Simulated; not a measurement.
Set up this calculation, as the native input.

```
Task                                : band structure
Functional                          : PBEsol
Potentials or basis                 : built-in PAW
Cutoff                              : 420 eV (not typed: the program's choice for these potentials)
k mesh                              : 10 × 10 × 10
Occupations                         : fermi-dirac, width 0.05 eV
Spin                                : no spin polarisation
Path                                : [["G", "X", "W", "K", "G", "L", "U", "W", "L", "K"], ["U", "X"]]
Points for each segment of the path : 14
```

The system is ZrB.

```
Zr B
1.0
     0.00000    2.32500    2.32500
     2.32500    0.00000    2.32500
     2.32500    2.32500    0.00000
Zr B
1 1
Cartesian
  0.0000 0.0000 0.0000
  2.3250 2.3250 2.3250
```

These files were run (other wordings do the same):

input.yaml

```yaml
crystal:
  lattice:
    - [0.0, 2.325, 2.325]
    - [2.325, 0.0, 2.325]
    - [2.325, 2.325, 0.0]
  atoms:
    - { symbol: Zr, position: [0.0, 0.0, 0.0] }
    - { symbol: B, position: [0.5, 0.5, 0.5] }
hamiltonian:
  xc: pbesol
  pseudopotentials: { kind: paw }
kpoints:
  mp_grid: { grid: [10, 10, 10] }
  band_path:
    path:
      - [[0.0, 0.0, 0.0], [0.5, 0.0, 0.5], [0.5, 0.25, 0.75], [0.375, 0.375, 0.75], [0.0, 0.0, 0.0], [0.5, 0.5, 0.5], [0.625, 0.25, 0.625], [0.5, 0.25, 0.75], [0.5, 0.5, 0.5], [0.375, 0.375, 0.75]]
      - [[0.625, 0.25, 0.625], [0.5, 0.0, 0.5]]
    npoints: 14
scf:
  occupations: { method: fermi_dirac, width: 0.05 }
  n_extra_bands: 6
output:
  forces: true
  stress: true
  eigenvalues: true
  fatbands: true
  write_density: true
  write_potential: true
  elf: true
  volumetric_format: npy
```

Potentials or basis: built-in PAW.

Command:

```sh
$ dft run input.yaml --threads 2 --pin off --max-ram 5632MiB --backend cpu --events-out ev --progress --plain --runs-dir out
```

It gave:

The pressure is 29.2 GPa and the band gap on the k mesh is none (metal or under the smearing width).

Caveat: the pressure on the cell as given is tens of GPa; the PAW data sets come from PBE, with cores solved anew for the run's functional, which leaves a small shift of forces and pressure.

Wall time 1.7 s on 2 threads of AMD EPYC 7R43 64-Core Processor (Zen 3) (shared host), peak memory 0.37 GiB.
